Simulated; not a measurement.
# CrO2: what a guessed cell relaxes into, part 3 of 4

Aim: relax a trial structure of CrO2 and see where it ends.

DFT PBE+D3(BJ), scalar-relativistic, plane waves, PAW.

## 4. Full relaxation

The end of the coarse run is made exact in the group found at a tolerance of 0.06 Å and reduced to its primitive cell.

Contents of input.yaml:

```yaml
crystal:
  lattice:
    - [3.1643221387, 0.0, 0.0]
    - [0.0, 3.1643221387, 0.0]
    - [0.0, 0.0, 5.7688965486]
  atoms:
    - { symbol: Cr, position: [0.0, 0.0, 0.0], spin: 1.61 }
    - { symbol: O, position: [0.0, 0.0, 0.2830902443], spin: -0.27 }
    - { symbol: O, position: [0.0, 0.0, 0.7169097557], spin: -0.27 }
basis:
  ecutwfc: 420
kpoints:
  mp_grid: { grid: [14, 14, 8] }
hamiltonian:
  xc: pbe
  dispersion: d3bj
scf:
  occupations: { method: gaussian, width: 0.1 }
output:
  forces: true
  stress: true
  eigenvalues: true
  populations: true
  write_density: true
  write_potential: true
  elf: true
  volumetric_format: npy
magnetization:
  spin_polarized: true
relax:
  adjacent_minimum: "off"
  f_tol: 0.01
  max_steps: 80
  cell: { stress_tol: 0.05 }
```

Started as:

```bash
> dft run input.yaml --threads 1 --pin off --max-ram 2560MiB --backend cpu --events-out ev --progress --plain --runs-dir out
```

Output:

```text
Warning: RAYON_NUM_THREADS=1 ignored (pool sized by the plan → 1); use --threads N
Engine: dft, x86_64-unknown-linux-gnu
Pseudopotentials: kind: paw
Pseudopotential: Cr, paw, valence charge 14, recommended cutoff 420 eV (normal), Cr.paw
Pseudopotential: O, paw, valence charge 6, recommended cutoff 420 eV (normal), O.paw
Functional definition: PBE
  parameter kappa = 0.804
  parameter beta = 0.06672455060314922
  exchange = pbe_x(kappa = kappa, mu = beta*pi^2/3)
  correlation = pbe_c(beta = beta)
Crystal: 3 atoms, lattice volume = 57.764 Å³
Basis set: ecut = 420 eV, 1155 PW (Γ), exchange–correlation on 48×48×80 points (8 copies of the dense FFT grid, shifted against one another)
Bands: 19, of which v1, the nominal top of the filled ones, is band 13 counted from 1 (12 counted from 0)
Symmetry: 16 space group operations
Space group: P4/mmm (ITA 123), of the structure as read, at distance tolerance 3.9e-5 Å
Magnetic group: BNS 123.339 (UNI 999), of the structure as read, at distance tolerance 3.9e-5 Å
k-points: 180 of 1568
Non-local potential: Cr, projectors of the file, l = 0: 3, l = 1: 2, l = 2: 3, l = 3: 1
Non-local potential: O, projectors of the file, l = 0: 2, l = 1: 2, l = 2: 1
PAW form: soft (Blöchl's): semilocal exchange-correlation on the pseudo side does not see the compensation charge
PAW one-centre angular grid: Cr, 590 points (default); XC on 64 Gauss nodes
PAW one-centre angular grid: O, 110 points (default); XC on 64 Gauss nodes
Initial density: superposition of atomic densities (chi_scale 0.1, normalization cell, long waves kept (reshape's long-wave potential 0.61 eV rms))
Starting moments: Σ|m| = 2.15 μB on 3 of 3 sites
Initial wavefunctions: pseudopotential atomic-orbital guess
Functional: x = pbe(κ = 0.804, μ = 0.2195149727645171), c = pbe(β = 0.06672455060314922)
SCF iter   1: F=—  HF=-4508.869479 eV  |F-HF|=—  |Δ(HF+E_count)|=         —  Δρ=5.32e-2 (↑5.32e-2 ↓4.25e-2)  dr2=6.52e0  dr2_m=3.01e-1  M=1.411 μB ∫|m|=1.990 μB  β_m=0.30  ethr=3.10e-3  ⟨swp⟩=5.1  Hψ=29349  notcnv=0
Mixer restart at iter 1: flushing history
preconditioner: auto → none  [metal: Δε(μ)=0.002 eV  Ē_g=9.265 eV  σ=0.100 eV  W_gap=0.01  n_scr=16 (ndim 8)  ℏωp=20.7 eV  f_vac=0.159  D(μ)=3.08/eV (n_scr^D=36)  sad-step TF]
SCF iter   2: F=—  HF=-4507.947042 eV  |F-HF|=—  |Δ(HF+E_count)|=   9.22e-1  Δρ=2.91e-2 (↑2.91e-2 ↓2.38e-2)  dr2=2.08e0  dr2_m=1.67e-1  M=1.391 μB ∫|m|=2.094 μB  β_m=0.44  ethr=3.10e-3  ⟨swp⟩=2.6  Hψ=14148  notcnv=0  defer=385
SCF iter   3: F=—  HF=-4507.768007 eV  |F-HF|=—  |Δ(HF+E_count)|=   1.79e-1  Δρ=2.21e-2 (↑1.01e-2 ↓2.21e-2)  dr2=2.50e-1  dr2_m=8.56e-2  M=1.435 μB ∫|m|=2.381 μB  β_m=0.57  ethr=3.10e-3  ⟨swp⟩=2.1  Hψ=12017  notcnv=0  defer=385
SCF iter   4: F=—  HF=-4508.504793 eV  |F-HF|=—  |Δ(HF+E_count)|=         —  Δρ=2.06e-2 (↑1.84e-2 ↓2.06e-2)  dr2=1.82e-2  dr2_m=1.96e-1  M=1.631 μB ∫|m|=2.931 μB  β_m=0.57  ethr=9.63e-4  ⟨swp⟩=2.1  Hψ=14111  notcnv=0  defer=390
Mixer restart at iter 4: flushing history
SCF iter   5: F=—  HF=-4508.560672 eV  |F-HF|=—  |Δ(HF+E_count)|=   5.59e-2  Δρ=1.15e-2 (↑1.15e-2 ↓1.09e-2)  dr2=5.13e-3  dr2_m=6.50e-2  M=1.686 μB ∫|m|=3.032 μB  β_m=0.79  ethr=7.00e-5  ⟨swp⟩=2.8  Hψ=13879  notcnv=0  defer=388
SCF iter   6: F=—  HF=-4508.586936 eV  |F-HF|=—  |Δ(HF+E_count)|=   2.63e-2  Δρ=6.36e-3 (↑6.36e-3 ↓3.40e-3)  dr2=4.95e-2  dr2_m=1.42e-3  M=1.717 μB ∫|m|=3.080 μB  β_m=0.54  ethr=1.97e-5  ⟨swp⟩=2.1  Hψ=13524  notcnv=0  defer=388
SCF iter   7: F=—  HF=-4508.577988 eV  |F-HF|=—  |Δ(HF+E_count)|=   8.95e-3  Δρ=1.19e-3 (↑1.19e-3 ↓4.63e-4)  dr2=1.24e-3  dr2_m=1.84e-4  M=1.736 μB ∫|m|=3.143 μB  β_m=0.49  ethr=1.97e-5  ⟨swp⟩=2.0  Hψ=13623  notcnv=0  defer=390
SCF iter   8: F=—  HF=-4508.578430 eV  |F-HF|=—  |Δ(HF+E_count)|=   4.42e-4  Δρ=5.53e-4 (↑5.53e-4 ↓4.66e-4)  dr2=7.29e-5  dr2_m=1.21e-4  M=1.741 μB ∫|m|=3.145 μB  β_m=0.74  ethr=4.79e-6  ⟨swp⟩=1.7  Hψ=9591  notcnv=0  defer=386
SCF iter   9: F=—  HF=-4508.578860 eV  |F-HF|=—  |Δ(HF+E_count)|=   4.30e-4  Δρ=3.03e-4 (↑3.03e-4 ↓1.71e-4)  dr2=1.15e-5  dr2_m=2.84e-5  M=1.748 μB ∫|m|=3.160 μB  β_m=0.78  ethr=2.81e-7  ⟨swp⟩=2.2  Hψ=11067  notcnv=0  defer=386
SCF iter  10: F=—  HF=-4508.578267 eV  |F-HF|=—  |Δ(HF+E_count)|=   5.93e-4  Δρ=7.75e-5 (↑7.75e-5 ↓3.97e-5)  dr2=3.52e-6  dr2_m=1.22e-6  M=1.750 μB ∫|m|=3.166 μB  β_m=0.79  ethr=4.43e-8  ⟨swp⟩=2.0  Hψ=11568  notcnv=0  defer=386
SCF iter  11: F=—  HF=-4508.578267 eV  |F-HF|=—  |Δ(HF+E_count)|=   8.17e-9  Δρ=8.58e-6 (↑7.60e-6 ↓8.58e-6)  dr2=4.01e-8  dr2_m=1.24e-8  M=1.750 μB ∫|m|=3.166 μB  β_m=0.85  ethr=1.35e-8  ⟨swp⟩=2.0  Hψ=9192  notcnv=0  defer=386
SCF iter  12: F=-4508.578267 eV  HF=-4508.578267 eV  |F-HF|=4.37e-8  |Δ(HF+E_count)|=   4.46e-8  Δρ=5.81e-6 (↑5.81e-6 ↓2.46e-6)  dr2=4.69e-8  dr2_m=1.98e-9  M=1.750 μB ∫|m|=3.166 μB  ethr=1.54e-10  ⟨swp⟩=9.2  Hψ=40324  notcnv=0
SCF 1 converged in 12 iterations: F = -4508.578267 eV  dr2 = 4.69e-8
relax step   1: F+E_penalty+E_count = -4508.57826741 eV  Δ(F+E_penalty+E_count) = +0.000e0 eV  max|allowed force component| = 4.181e-2 eV/Å  Δτ_max = 0.0000 Å  P = -0.160 GPa  Ω = 57.764 Å³  (12 SCF iters, dr2 threshold 1.00e-7 eV, accepted)
[... from here on, the SCF cycles and remarks between the steps are left out ...]
relax step   2: F+E_penalty+E_count = -4508.58151893 eV  Δ(F+E_penalty+E_count) = -3.252e-3 eV  max|allowed force component| = 2.249e-2 eV/Å  Δτ_max = 0.0140 Å  P = -0.071 GPa  Ω = 57.475 Å³  energy of the carried Pulay correction = +7.937e-4 eV  (8 SCF iters, dr2 threshold 3.00e-7 eV, accepted)
relax step   3: F+E_penalty+E_count = -4508.58278536 eV  Δ(F+E_penalty+E_count) = -1.266e-3 eV  max|allowed force component| = 5.669e-4 eV/Å  Δτ_max = 0.0126 Å  P = +0.062 GPa  Ω = 57.187 Å³  energy of the carried Pulay correction = +1.589e-3 eV  (8 SCF iters, dr2 threshold 1.99e-7 eV, accepted)
relax step   4: F+E_penalty+E_count = -4508.58262510 eV  Δ(F+E_penalty+E_count) = +1.603e-4 eV  max|allowed force component| = 3.751e-2 eV/Å  Δτ_max = 0.0023 Å  P = -0.102 GPa  Ω = 57.259 Å³  energy of the carried Pulay correction = +1.391e-3 eV  (8 SCF iters, dr2 threshold 9.66e-8 eV, accepted)
relax step   5: F+E_penalty+E_count = -4508.58259862 eV  Δ(F+E_penalty+E_count) = +2.647e-5 eV  max|allowed force component| = 5.412e-4 eV/Å  Δτ_max = 0.0008 Å  P = +0.001 GPa  Ω = 57.279 Å³  energy of the carried Pulay correction = +1.334e-3 eV  (8 SCF iters, dr2 threshold 2.58e-7 eV, accepted)
relax step   6: F+E_penalty+E_count = -4508.58174816 eV  Δ(F+E_penalty+E_count) = +8.505e-4 eV  max|allowed force component| = 1.226e-3 eV/Å  Δτ_max = 0.0000 Å  P = -0.028 GPa  Ω = 57.279 Å³  stress off target by 1.17e-1 GPa  SCF on the basis re-selected at this cell (its energy is not comparable with the rows above)  (8 SCF iters)
relax step   7: F+E_penalty+E_count = -4508.58184392 eV  Δ(F+E_penalty+E_count) = -9.576e-5 eV  max|allowed force component| = 9.203e-5 eV/Å  Δτ_max = 0.0021 Å  P = +0.001 GPa  Ω = 57.248 Å³  energy of the carried Pulay correction = +6.205e-5 eV  (8 SCF iters, dr2 threshold 3.42e-8 eV, accepted)
relax step   8: F+E_penalty+E_count = -4508.58178067 eV  Δ(F+E_penalty+E_count) = +6.326e-5 eV  max|allowed force component| = 6.506e-5 eV/Å  Δτ_max = 0.0000 Å  P = +0.000 GPa  Ω = 57.248 Å³  stress off target by 8.14e-3 GPa  SCF on the basis re-selected at this cell (its energy is not comparable with the rows above)  (8 SCF iters)
basis re-selected at this cell: Δ(F+E_penalty+E_count) = +6.326e-5 eV, ΔP = -0.001 GPa vs the last step (what re-selecting the basis moved, of the pressure what is left beyond the Pulay correction that the steps carried, after the strain that the cell walked since its last selection, with what the two solves' SCF thresholds leave and, on support functions, any second-order correction that the steps lacked; it is no measure of the basis error at this ecutwfc). This SCF's stress stands 8.14e-3 GPa from its target on what of the cell is left free (relax.cell.stress_tol is 5.00e-2 GPa) and its largest allowed force component is 6.51e-5 eV/Å (relax.f_tol is 1.00e-2 eV/Å): within both
SCF converged after 8 iterations
Magnetization: 1.7455 μB (13.8727 up, 12.1273 down)
Absolute magnetization: 3.1965 μB (∫|ρ↑−ρ↓|, with the PAW one-centre terms)
Spin contamination: 0.4462 ħ² per cell (⟨S²⟩ above its minimum at these occupations)
Per-site moments (μB) at R_I (Å): [(1.5069332579756476, 0.6735470950760751), (-0.2943298537272911, 0.6735470950760754), (-0.29432985372729087, 0.6735470950760751)]
Free energy (F): -4508.581781 eV
Harris-Foulkes:  -4508.581781 eV  (|F-HF|=5.46e-12)
Internal energy: -4508.578299 eV  (E = F + TS)
E sigma→0 (E₀):  -4508.580040 eV
Entropy (-TS):   -0.003482 eV (-1.161 meV/atom)
Fermi energy:    1.720016 eV
--- Per-component energies (eV) ---
  E_band       = -454.813020
  E_kinetic    = 682.131857
  E_local      = -3412.993141  (includes V_loc(G=0)·N_el)
  E_nonlocal   = 176.814057
  E_hartree    = 1383.324228
  E_xc         = -281.462529
  E_vxc        = -358.429489  (∫ρ·V_xc dr)
  E_paw        = -1510.034341  (= ΣΔE_a)
  E_vpaw       = -308.989690  (= ΣTr[D̂ρ^β])
  E_aug_tail   = 0.005021  (compensation charges beyond the density's cutoff)
  E_ewald      = -1545.950074
  E_disp       = -0.413377  (pairwise vdW)
  E_smearing   = -0.003482  (= −TS)
  E_closure    = -0.000000  (closes the sum)
  Σ components = -4508.581781   (vs F -4508.581781, Δ=0.00e0)
--- Forces (eV/Å), atoms counted from 1 ---
  atom   1  Cr    -0.00000000    -0.00000000     0.00000000
  atom   2  O      0.00000000     0.00000000    -0.00006506
  atom   3  O      0.00000000     0.00000000     0.00006506
  max |Σ_I F_I| component: 1.85e-32 eV/Å
--- Stress (GPa, compression-positive) ---
        0.004383       0.000000       0.000000
        0.000000       0.004383       0.000000
        0.000000       0.000000      -0.008139
  P = ⅓ Tr σ = 0.0002 GPa (0.002 kbar)
--- Band table (eV; the first three rows and the last of 360) ---
  k-point 0 ↑: bands = ["-70.9292", "-42.3802", "-42.2889", "-42.2889", "-15.5289", "-13.9254", "-2.9519", "-1.1561", "-1.1561", "-0.7019", "-0.0199", "0.8135", "0.8135", "1.2959", "2.0749", "4.4326", "4.4326", "8.6835", "10.1711"]
  k-point 1 ↑: bands = ["-70.9292", "-42.3802", "-42.2889", "-42.2889", "-15.4943", "-13.9787", "-2.8215", "-1.1735", "-1.1735", "-0.6899", "-0.0197", "0.8535", "0.8535", "1.2959", "1.8565", "4.4011", "4.4011", "8.7580", "10.0964"]
  k-point 2 ↑: bands = ["-70.9292", "-42.3802", "-42.2889", "-42.2889", "-15.3999", "-14.1175", "-2.4689", "-1.2132", "-1.2132", "-0.6426", "-0.0195", "0.9501", "0.9501", "1.2907", "1.2960", "4.3247", "4.3247", "8.8773", "10.0109"]
  k-point 179 ↓: bands = ["-68.7089", "-41.2387", "-39.6254", "-39.6254", "-15.4156", "-14.5832", "-1.9413", "-1.9413", "-1.4842", "-0.3711", "-0.3711", "-0.3170", "2.4757", "4.5003", "4.6979", "4.6979", "6.8268", "9.6006", "9.6006"]
--- Relaxed structure (6 steps of the walk, 6 accepted, 2 SCFs on fresh bases) ---
  F+E_penalty+E_count = -4508.58178067 eV   max|allowed force component| = 6.506e-5 eV/Å   (the final SCF, on the basis selected at the relaxed cell)
  cell:  # Å, volume = 57.2485 Å³
    - [3.175063521656073, 1.8721332221977457e-34, 0.0]
    - [1.8721332221977457e-34, 3.175063521656073, 0.0]
    - [0.0, 0.0, 5.678832376351453]
  atoms:
    - { symbol: Cr, position: [-1.578806067149399e-38, 4.643547256321762e-40, 0.0] }
    - { symbol: O, position: [7.894030335746995e-39, -2.321773628160881e-40, 0.2875311920472177] }
    - { symbol: O, position: [7.894030335746995e-39, -2.321773628160881e-40, 0.7124688079527823] }
--- Löwdin populations: 3 sites ---
  site symbol       q [e]    m [muB]
     0     Cr     13.0885     2.4628
     1      O      6.3752    -0.3794
     2      O      6.3752    -0.3794
  spilling = 0.006194 (of n_electrons = 26.000000)
```

It took 3.7 min on 1 thread of Intel Xeon at 2.70GHz, shared host; peak memory 0.62 GiB.

The steps of the relaxation:

| step | energy from step 1 (eV/cell) | largest force component (eV/Å) | pressure (GPa) | volume (Å³) |
| --- | --- | --- | --- | --- |
| 1 | 0.0000 | 0.0418 | -0.16 | 57.76 |
| 2 | -0.0033 | 0.0225 | -0.07 | 57.48 |
| 3 | -0.0045 | 0.0006 | 0.06 | 57.19 |
| 4 | -0.0044 | 0.0375 | -0.10 | 57.26 |
| 5 | -0.0043 | 0.0005 | 0.00 | 57.28 |
| 6 | -0.0035 | 0.0012 | -0.03 | 57.28 |
| 7 | -0.0036 | 0.0001 | 0.00 | 57.25 |
| 8 | -0.0035 | 0.0001 | 0.00 | 57.25 |

Step 1 is the start. Steps 6, 8 each repeat the geometry before them on a plane-wave basis chosen anew, so the energy can jump there without any move.

|  | before | after | change |
| --- | --- | --- | --- |
| a (Å) | 3.164 | 3.175 | +0.3 % |
| b (Å) | 3.164 | 3.175 | +0.3 % |
| c (Å) | 5.769 | 5.679 | -1.6 % |
| volume (Å³/atom) | 19.25 | 19.08 | -0.9 % |
| shortest distance (Å) | 1.633 | 1.633 | 0.0 % |
| space group (0.01 Å) | P4/mmm | P4/mmm | same |

Forces and stress were held to the start's 16 operations: a distortion of lower symmetry was not tested.

Site by site:

```csv
atom,moment in the atom's sphere (μB),Löwdin electrons
Cr1,1.51,13.09
O2,-0.29,6.38
O3,-0.29,6.38
```

The Löwdin counts miss 0.16 of the 26 electrons, which the atomic orbitals do not span, so they are no charges.

Density in a lattice plane of the grid's cell (edges 3.18 and 5.68 Å, at 0.000 of the third edge), which holds Cr and O.

Ten even steps from '0' (0.01 e/Å³) to '9' (22.72 e/Å³):
```
65200000000025
21000000000001
00000000000000
11000000000001
22100000000012
32100000000012
21000000000001
00000000000000
00000000000000
00000000000000
00000000000000
00000000000000
21000000000001
32100000000012
22100000000012
11000000000001
00000000000000
21000000000001
65200000000025
97310000000137
```
Columns run along the first of these edges and rows up along the second, over one cell in 14 and 20 even steps from the bottom left corner. Atoms in the plane (fractional): Cr at (1.00, 0.00), O at (0.00, 0.29), O at (0.00, 0.71).

ELF in the same plane.

Ten even steps from '0' (0.00) to '9' (0.95):
```
98741112111478
55311111111135
33332210122333
77775310135777
46887400047886
36887300037886
88886300036888
98864100014688
55421000001245
10000000000000
55421000001245
98864100014688
88886300036888
36887300037886
46887400047886
77775310135777
33332210122333
55311111111135
98741112111478
99852112112589
```
Columns run along the first of these edges and rows up along the second, over one cell in 14 and 20 even steps from the bottom left corner. Atoms in the plane (fractional): Cr at (1.00, 0.00), O at (0.00, 0.29), O at (0.00, 0.71).

Both are smooth fields of the valence electrons: close to the nuclei they are not physical.

Spin density (up less down) in a lattice plane of the grid's cell (edges 3.18 and 5.68 Å, at 0.000 of the third edge), which holds Cr and O.

Values in e/Å³, 12 rows by 6 columns:
```
 0.62  0.27  0.07  0.03  0.07  0.27
-0.11 -0.01  0.01  0.01  0.01 -0.01
-0.63 -0.11  0.00  0.00  0.00 -0.11
-0.75 -0.13 -0.01  0.00 -0.01 -0.13
-0.10 -0.03  0.00  0.00  0.00 -0.03
 0.00  0.00  0.00  0.00  0.00  0.00
-0.10 -0.03  0.00  0.00  0.00 -0.03
-0.75 -0.13 -0.01  0.00 -0.01 -0.13
-0.63 -0.11  0.00  0.00  0.00 -0.11
-0.11 -0.01  0.01  0.01  0.01 -0.01
 0.62  0.27  0.07  0.03  0.07  0.27
 3.45  1.26  0.14  0.05  0.14  1.26
```
Columns run along the first of these edges and rows up along the second, over one cell in 6 and 12 even steps from the bottom left corner. Atoms in the plane (fractional): Cr at (1.00, 0.00), O at (0.00, 0.29), O at (0.00, 0.71).

The highest ELF values outside the cores: 0.86 in the shell around O, 0.7 Å from O; 0.82 beside O, off the lines to its neighbours, 0.6 Å from O.

(Part 3 of 4 ends here.)
